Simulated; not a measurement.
**ClFH₂NNbS: single points with varied inputs**

How do the results and run time of ClFH₂NNbS respond when the settings are drawn wide?

The runs use an electronic-structure code, Gaussian basis; the settings change from run to run.

## (1) The geometry

An earlier PBE0-D4 in a triple-zeta def2 set relaxation fixed the geometry. Nb takes a core potential in def2 sets; no spin-orbit term is included.

SMILES `[NH2][Nb]([F])(=[S])[Cl]`, 7 atoms, charge 0, spin multiplicity 1.

Atoms are counted from 1 here; the program's logs count them from 0.

Bond lengths: N1–Nb2 1.934 Å, N1–H6 1.009 Å, N1–H7 1.013 Å, Nb2–F3 1.862 Å, Nb2–S4 2.130 Å, Nb2–Cl5 2.289 Å. Angles: Nb2–N1–H6 127.1°, Nb2–N1–H7 121.8°, H6–N1–H7 111.1°, N1–Nb2–F3 109.9°, N1–Nb2–S4 104.7°, N1–Nb2–Cl5 109.4°, F3–Nb2–S4 111.4°, F3–Nb2–Cl5 110.3°, S4–Nb2–Cl5 110.9°.

## (2) RPBE/x2c-TZVPPall

Options: D3(BJ) with three-body dispersion, relativity set to scalar.

File in.yaml:

```yaml
crystal:
  periodic: [false, false, false]
  atoms:
    - {symbol: N, position_ang: [-0.741120, 0.647196, 0.696545]}
    - {symbol: Nb, position_ang: [0.479577, -0.431649, -0.345999]}
    - {symbol: F, position_ang: [1.815532, -1.120620, 0.753031]}
    - {symbol: S, position_ang: [-0.730435, -1.980895, -1.165079]}
    - {symbol: Cl, position_ang: [1.399697, 0.850429, -2.004721]}
    - {symbol: H, position_ang: [-1.736283, 0.514539, 0.796999]}
    - {symbol: H, position_ang: [-0.425870, 1.452900, 1.223524]}
basis:
  gaussian: {orbitals: x2c-TZVPPall}
hamiltonian: {xc: {name: RPBE}, dispersion: d3bjatm, pseudopotentials: {relativity: scalar}}
output: {forces: true}
```

Command:

```
$ dft run in.yaml --threads 4 --pin off --events-out ev --progress --plain --max-ram 10444MiB
```

The program printed, cut to the lines that bear on the results:

```text
Functional definition: RPBE
  name "RPBE"
  cite "Hammer, Hansen & Nørskov, Phys. Rev. B 59, 7413 (1999) doi:10.1103/PhysRevB.59.7413"
  cite "Perdew, Burke & Ernzerhof, Phys. Rev. Lett. 77, 3865 (1996) doi:10.1103/PhysRevLett.77.3865"
[...]
1550 factors; their error is unknown
[...]
mean field -131608.38752325 eV, -4836.5190341105 hartree, gradient 5.2e-5 eV, S^2 0.000000; 0 other end points of the search recorded, 0 dependent functions left out
[...]
reference -131608.38759336 eV, -4836.5190366868 hartree; 46, 46 occupied and 207, 207 virtual orbitals, 1550 factors
Total energy: -131610.10482744 eV, -4836.5821438753 hartree
Relativity: scalar
Atom 0 at    -0.741120     0.647196     0.696545 Å, force    -0.139002     0.058164     0.073068 eV/Å
Atom 1 at     0.479577    -0.431649    -0.345999 Å, force     0.106017     0.339991    -0.263337 eV/Å
Atom 2 at     1.815532    -1.120620     0.753031 Å, force     0.502737    -0.270277     0.417766 eV/Å
Atom 3 at    -0.730435    -1.980895    -1.165079 Å, force    -0.359456    -0.420522    -0.230456 eV/Å
Atom 4 at     1.399697     0.850429    -2.004721 Å, force     0.071626     0.109822    -0.164209 eV/Å
Atom 5 at    -1.736283     0.514539     0.796999 Å, force    -0.289035    -0.052267     0.018580 eV/Å
Atom 6 at    -0.425870     1.452900     1.223524 Å, force     0.107114     0.235089     0.148588 eV/Å
Dipole moment:    -0.278806     0.470066     0.415665 e Å
```

Wall time 3.3 s (4 threads of AMD EPYC 7R43, shared host); peak memory 0.46 GiB.

Largest force 0.707 eV/Å, dipole 3.30 D.

## (3) BLYP/def2-SVP

This run has D4 dispersion, high accuracy.

Changes to in.yaml since step 2:

```diff
@@ -11,4 +11,4 @@
 basis:
-  gaussian: {orbitals: x2c-TZVPPall}
-hamiltonian: {xc: {name: RPBE}, dispersion: d3bjatm, pseudopotentials: {relativity: scalar}}
-output: {forces: true}
+  gaussian: {orbitals: def2-SVP}
+hamiltonian: {xc: {name: BLYP}, dispersion: d4}
+accuracy: high
```

The command is unchanged.

The program printed:

```text
Functional definition: BLYP
  name "BLYP"
  cite "Becke, Phys. Rev. A 38, 3098 (1988) doi:10.1103/PhysRevA.38.3098"
  cite "Lee, Yang & Parr, Phys. Rev. B 37, 785 (1988) doi:10.1103/PhysRevB.37.785"
  parameter beta = 0.0042
  parameter a = 0.04918
  parameter b = 0.132
  parameter c = 0.2533
  parameter d = 0.349
  exchange = b88_x(beta = beta)
  correlation = lyp_c(a = a, b = b, c = c, d = d)
2256 factors; integrals over basis functions are off by at most 3.7e-9 eV
mean field evaluation 1: about -29131.2978 eV, gradient 7.5e1 eV
mean field evaluation 2: about -29045.8353 eV, gradient 1.9e2 eV
mean field evaluation 4: about -29131.7116 eV, gradient 6.6e1 eV
mean field evaluation 8: about -29142.4951 eV, gradient 1.6e0 eV
mean field evaluation 16: about -29142.4998 eV, gradient 1.4e-3 eV
mean field -29142.49976099 eV, -1070.9671127206 hartree, gradient 1.8e-8 eV, S^2 0.000000; 0 other end points of the search recorded, 0 dependent functions left out
reference -29142.49981943 eV, -1070.9671148680 hartree; 32, 32 occupied and 73, 73 virtual orbitals, 2256 factors
Total energy: -29142.95869350 eV, -1070.9839781791 hartree
```

Wall time 2.7 s (4 threads of AMD EPYC 7R43, shared host); peak memory 0.32 GiB.

## (4) B3LYP5/ANO-RCC-VTZP

This run has atoms shaken by 0.08 Å, a grid of angular degree 47, high accuracy.

File in.yaml:

```yaml
crystal:
  periodic: [false, false, false]
  atoms:
    - {symbol: N, position_ang: [-0.960035, 0.725626, 0.864092]}
    - {symbol: Nb, position_ang: [0.523898, -0.443999, -0.203870]}
    - {symbol: F, position_ang: [1.847392, -1.191785, 0.733424]}
    - {symbol: S, position_ang: [-0.696711, -1.929006, -1.087890]}
    - {symbol: Cl, position_ang: [1.533095, 0.880095, -2.106227]}
    - {symbol: H, position_ang: [-1.807336, 0.485336, 0.912000]}
    - {symbol: H, position_ang: [-0.556855, 1.412236, 1.280653]}
basis:
  gaussian: {orbitals: ANO-RCC-VTZP, final_grid: {core_spheres: 20, valence_spheres: 16, degree: 47}}
hamiltonian: {xc: {name: B3LYP5}}
accuracy: high
```

Launched as before.

The program printed, cut to the lines that bear on the results:

```text
Functional definition: B3LYP5
  name "B3LYP5"
  cite "Stephens, Devlin, Chabalowski & Frisch, J. Phys. Chem. 98, 11623 (1994) doi:10.1021/j100096a001"
  cite "Becke, Phys. Rev. A 38, 3098 (1988) doi:10.1103/PhysRevA.38.3098"
  cite "Lee, Yang & Parr, Phys. Rev. B 37, 785 (1988) doi:10.1103/PhysRevB.37.785"
  cite "Vosko, Wilk & Nusair, Can. J. Phys. 58, 1200 (1980) doi:10.1139/p80-159"
[...]
4152 factors; integrals over basis functions are off by at most 4.6e-9 eV
[...]
mean field -131602.17443782 eV, -4836.2907074321 hartree, gradient 9.1e-8 eV, S^2 0.000000; 0 other end points of the search recorded, 0 dependent functions left out
reference -131602.17448326 eV, -4836.2907091022 hartree; 46, 46 occupied and 178, 178 virtual orbitals, 4152 factors
Total energy: -131602.17448326 eV, -4836.2907091022 hartree
Relativity: scalar
```

Wall time 92 s (4 threads of AMD EPYC 7R43, shared host); peak memory 1.8 GiB.

## (5) B97M-V/def2-TZVP

Set apart from the defaults: unrestricted orbitals, the search for lower states set to full.

File in.yaml:

```yaml
crystal:
  periodic: [false, false, false]
  atoms:
    - {symbol: N, position_ang: [-0.741120, 0.647196, 0.696545]}
    - {symbol: Nb, position_ang: [0.479577, -0.431649, -0.345999]}
    - {symbol: F, position_ang: [1.815532, -1.120620, 0.753031]}
    - {symbol: S, position_ang: [-0.730435, -1.980895, -1.165079]}
    - {symbol: Cl, position_ang: [1.399697, 0.850429, -2.004721]}
    - {symbol: H, position_ang: [-1.736283, 0.514539, 0.796999]}
    - {symbol: H, position_ang: [-0.425870, 1.452900, 1.223524]}
basis:
  gaussian: {orbitals: def2-TZVP}
magnetization: {spin_polarized: true, initial_magnetization: 0}
hamiltonian: {xc: {name: B97M-V}}
scf: {lower_state_search: full}
output: {forces: true}
```

Same command.

The program printed, cut to the lines that bear on the results:

```text
Functional definition: B97M-V
  name "B97M-V"
  cite "Mardirossian & Head-Gordon, J. Chem. Phys. 142, 074111 (2015) doi:10.1063/1.4907719"
  cite "Becke, J. Chem. Phys. 107, 8554 (1997) doi:10.1063/1.475007"
  cite "Vydrov & Van Voorhis, J. Chem. Phys. 133, 244103 (2010) doi:10.1063/1.3521275"
  # Of w^i u^j: cxij and so on, Table III.
[...]
  gx(w, u) = cx00 + cx01*u + cx02*u^2 + (cx10 + cx11*u)*w
  gss(w, u) = css00 + css02*u^2 + css10*w + (css32*w^3 + css42*w^4)*u^2
  gos(w, u) = cos00 + cos01*u + cos03*u^3 + cos10*w + cos32*w^3*u^2
[...]
      + integral(e_c_pw_mod_opposite_spin*gos(b97_w_opposite, b97_u_opposite)) + vv10(b, c)
1234 factors; their error is unknown
[...]
mean field -29150.38828226 eV, -1071.2570105303 hartree, gradient 5.4e-5 eV, S^2 0.000000; 6 other end points of the search recorded, 0 dependent functions left out
[...]
reference -29150.38837792 eV, -1071.2570140456 hartree; 32, 32 occupied and 156, 156 virtual orbitals, 1234 factors
Total energy: -29150.38837792 eV, -1071.2570140456 hartree
Atom 0 at    -0.741120     0.647196     0.696545 Å, force    -0.242722     0.224153     0.232189 eV/Å
Atom 1 at     0.479577    -0.431649    -0.345999 Å, force     0.171567     0.082530     0.008361 eV/Å
Atom 2 at     1.815532    -1.120620     0.753031 Å, force     0.129011    -0.063617     0.100729 eV/Å
Atom 3 at    -0.730435    -1.980895    -1.165079 Å, force    -0.225573    -0.326355    -0.156636 eV/Å
Atom 4 at     1.399697     0.850429    -2.004721 Å, force     0.109784     0.121248    -0.145422 eV/Å
Atom 5 at    -1.736283     0.514539     0.796999 Å, force     0.173192     0.073318     0.025885 eV/Å
Atom 6 at    -0.425870     1.452900     1.223524 Å, force    -0.115259    -0.111277    -0.065107 eV/Å
Dipole moment:    -0.274494     0.500143     0.434873 e Å
```

It took 42 s on 4 threads of AMD EPYC 7R43, shared host; peak memory 0.79 GiB.

Largest force 0.427 eV/Å, dipole 3.45 D, ⟨S²⟩ 0.000.

## (6) MP2/ANO-RCC-VTZP

Options: finite nuclei, the search for lower states set to light.

Changes to in.yaml since step 5:

```diff
@@ -11,6 +11,5 @@
 basis:
-  gaussian: {orbitals: def2-TZVP}
-magnetization: {spin_polarized: true, initial_magnetization: 0}
-hamiltonian: {xc: {name: B97M-V}}
-scf: {lower_state_search: full}
-output: {forces: true}
+  gaussian: {orbitals: ANO-RCC-VTZP, nuclear_model: gaussian}
+hamiltonian: {xc: {name: HF}}
+correlation: {method: mp2}
+scf: {lower_state_search: light}
```

Same command.

The program printed:

```text
Functional definition: HF
  name "HF"
  cite "Fock, Z. Phys. 61, 126 (1930) doi:10.1007/BF01340294"
  parent pbe
  exchange = exact_x
  correlation = 0
1474 factors; integrals over basis functions are off by at most 9.4e-4 eV
mean field evaluation 1: about -131483.4411 eV, gradient 5.9e1 eV
mean field evaluation 2: about -131483.6525 eV, gradient 5.9e1 eV
mean field evaluation 4: about -131490.5058 eV, gradient 1.0e1 eV
mean field evaluation 8: about -131490.7465 eV, gradient 9.2e-1 eV
mean field evaluation 16: about -131490.7507 eV, gradient 2.6e-6 eV
mean field -131490.75073196 eV, -4832.1959617677 hartree, gradient 2.6e-6 eV, S^2 0.000000; 0 other end points of the search recorded, 0 dependent functions left out
26 core orbitals not correlated: weight in the atoms' cores, before any rotation towards them, 1.000 or more for the frozen orbitals, at most 0.000 for the correlated occupied ones
reference -131490.75073196 eV, -4832.1959617677 hartree; 20, 20 occupied and 178, 178 virtual orbitals, 1474 factors
second order -36.26158165 eV of doubles, -0.00000000 eV of singles
Total energy: -131527.01231361 eV, -4833.5285503142 hartree
Relativity: scalar
```

Wall time 11 s (4 threads of AMD EPYC 7R43, shared host); peak memory 0.74 GiB.

## (7) B3LYP5/cc-pVTZ-DK

Set apart from the defaults: multiplicity 3.

Changes to in.yaml since step 6:

```diff
@@ -11,5 +11,4 @@
 basis:
-  gaussian: {orbitals: ANO-RCC-VTZP, nuclear_model: gaussian}
-hamiltonian: {xc: {name: HF}}
-correlation: {method: mp2}
-scf: {lower_state_search: light}
+  gaussian: {orbitals: cc-pVTZ-DK}
+magnetization: {spin_polarized: true, initial_magnetization: 2}
+hamiltonian: {xc: {name: B3LYP5}}
```

The command is unchanged.

The program printed, cut to the lines that bear on the results:

```text
Functional definition: B3LYP5
  name "B3LYP5"
  cite "Stephens, Devlin, Chabalowski & Frisch, J. Phys. Chem. 98, 11623 (1994) doi:10.1021/j100096a001"
  cite "Becke, Phys. Rev. A 38, 3098 (1988) doi:10.1103/PhysRevA.38.3098"
  cite "Lee, Yang & Parr, Phys. Rev. B 37, 785 (1988) doi:10.1103/PhysRevB.37.785"
  cite "Vosko, Wilk & Nusair, Can. J. Phys. 58, 1200 (1980) doi:10.1139/p80-159"
[...]
1716 factors; their error is unknown
[...]
mean field -131600.38267444 eV, -4836.2248613425 hartree, gradient 8.3e-6 eV, S^2 2.005714; 6 other end points of the search recorded, 0 dependent functions left out
reference -131600.38298492 eV, -4836.2248727523 hartree; 47, 45 occupied and 186, 188 virtual orbitals, 1716 factors
Total energy: -131600.38298492 eV, -4836.2248727523 hartree
Relativity: scalar
```

It took 38 s on 4 threads of AMD EPYC 7R43, shared host; peak memory 1.8 GiB.

⟨S²⟩ 2.006.

## (8) SPW92/x2c-TZVPPall

Set apart from the defaults: multiplicity 3, coordinates scaled by 1.25.

File in.yaml:

```yaml
crystal:
  periodic: [false, false, false]
  atoms:
    - {symbol: N, position_ang: [-0.926399, 0.808996, 0.870681]}
    - {symbol: Nb, position_ang: [0.599472, -0.539562, -0.432499]}
    - {symbol: F, position_ang: [2.269414, -1.400775, 0.941289]}
    - {symbol: S, position_ang: [-0.913043, -2.476119, -1.456349]}
    - {symbol: Cl, position_ang: [1.749621, 1.063036, -2.505901]}
    - {symbol: H, position_ang: [-2.170353, 0.643173, 0.996249]}
    - {symbol: H, position_ang: [-0.532337, 1.816125, 1.529405]}
basis:
  gaussian: {orbitals: x2c-TZVPPall}
magnetization: {spin_polarized: true, initial_magnetization: 2}
hamiltonian: {xc: {name: SPW92}}
output: {forces: true}
```

Same command.

The program printed, cut to the lines that bear on the results:

```text
Functional definition: SPW92
  name "SPW92"
  cite "Dirac, Proc. Camb. Phil. Soc. 26, 376 (1930) doi:10.1017/S0305004100016108"
  cite "Slater, Phys. Rev. 81, 385 (1951) doi:10.1103/PhysRev.81.385"
  cite "Perdew & Wang, Phys. Rev. B 45, 13244 (1992) doi:10.1103/PhysRevB.45.13244"
[...]
1550 factors; their error is unknown
[...]
mean field -131371.33781274 eV, -4827.8076179270 hartree, gradient 1.0e-5 eV, S^2 2.018807; 10 other end points of the search recorded, 0 dependent functions left out
[...]
reference -131371.33787804 eV, -4827.8076203269 hartree; 47, 45 occupied and 206, 208 virtual orbitals, 1550 factors
Total energy: -131371.33787804 eV, -4827.8076203269 hartree
Relativity: scalar
Atom 0 at    -0.926399     0.808996     0.870681 Å, force    -0.280510     0.608571     0.511272 eV/Å
Atom 1 at     0.599472    -0.539562    -0.432499 Å, force     0.088203     0.524383     1.676890 eV/Å
Atom 2 at     2.269414    -1.400775     0.941289 Å, force    -3.332979     1.602841    -2.644353 eV/Å
Atom 3 at    -0.913043    -2.476119    -1.456349 Å, force     1.758965     2.196109     1.192417 eV/Å
Atom 4 at     1.749621     1.063036    -2.505901 Å, force    -1.402604    -1.785843     2.238571 eV/Å
Atom 5 at    -2.170353     0.643173     0.996249 Å, force     4.837835     0.796535    -0.524228 eV/Å
Atom 6 at    -0.532337     1.816125     1.529405 Å, force    -1.668911    -3.942596    -2.450570 eV/Å
Dipole moment:    -0.841780     0.263276     0.313157 e Å
```

It took 23 s on 4 threads of AMD EPYC 7R43, shared host; peak memory 0.97 GiB.

Largest force 4.933 eV/Å, dipole 4.50 D, ⟨S²⟩ 2.019.

## (9) The runs in one table

```
              level  charge  multiplicity  geometry  functions  energy (eV)   time
  RPBE/x2c-TZVPPall       0             1   relaxed        253  -131610.105  3.3 s
      BLYP/def2-SVP       0             1   relaxed        105   -29142.959  2.7 s
B3LYP5/ANO-RCC-VTZP       0             1    shaken        224  -131602.174   92 s
   B97M-V/def2-TZVP       0             1   relaxed        188   -29150.388   42 s
   MP2/ANO-RCC-VTZP       0             1   relaxed        224  -131527.012   11 s
  B3LYP5/cc-pVTZ-DK       0             3   relaxed        233  -131600.383   38 s
 SPW92/x2c-TZVPPall       0             3    scaled        253  -131371.338   23 s
```

## (10) Results

| quantity | value |
| --- | --- |
| runs | 7 |
| quickest | BLYP/def2-SVP, 2.7 s |
| slowest | B3LYP5/ANO-RCC-VTZP, 92 s |
| spread of total energies, same state and geometry | 102467.1 eV |
| dipole, same state and geometry | 3.30 to 3.45 D |

B3LYP5/ANO-RCC-VTZP took 34 times as long as BLYP/def2-SVP. The jobs differ in tasks and options as well as level. Total energies at one charge and spin differ by 102467 eV between levels, so only differences within one level mean anything. Some of these runs are scalar-relativistic and others not, which shifts the totals of all-electron atoms past neon by eV; core potentials, where a basis has them, take the core out of the total altogether. At the PBE0-D4/def2-TZVP geometry and in the same state, runs without warnings or point charges leave forces up to 0.71 eV/Å (RPBE/x2c-TZVPPall).
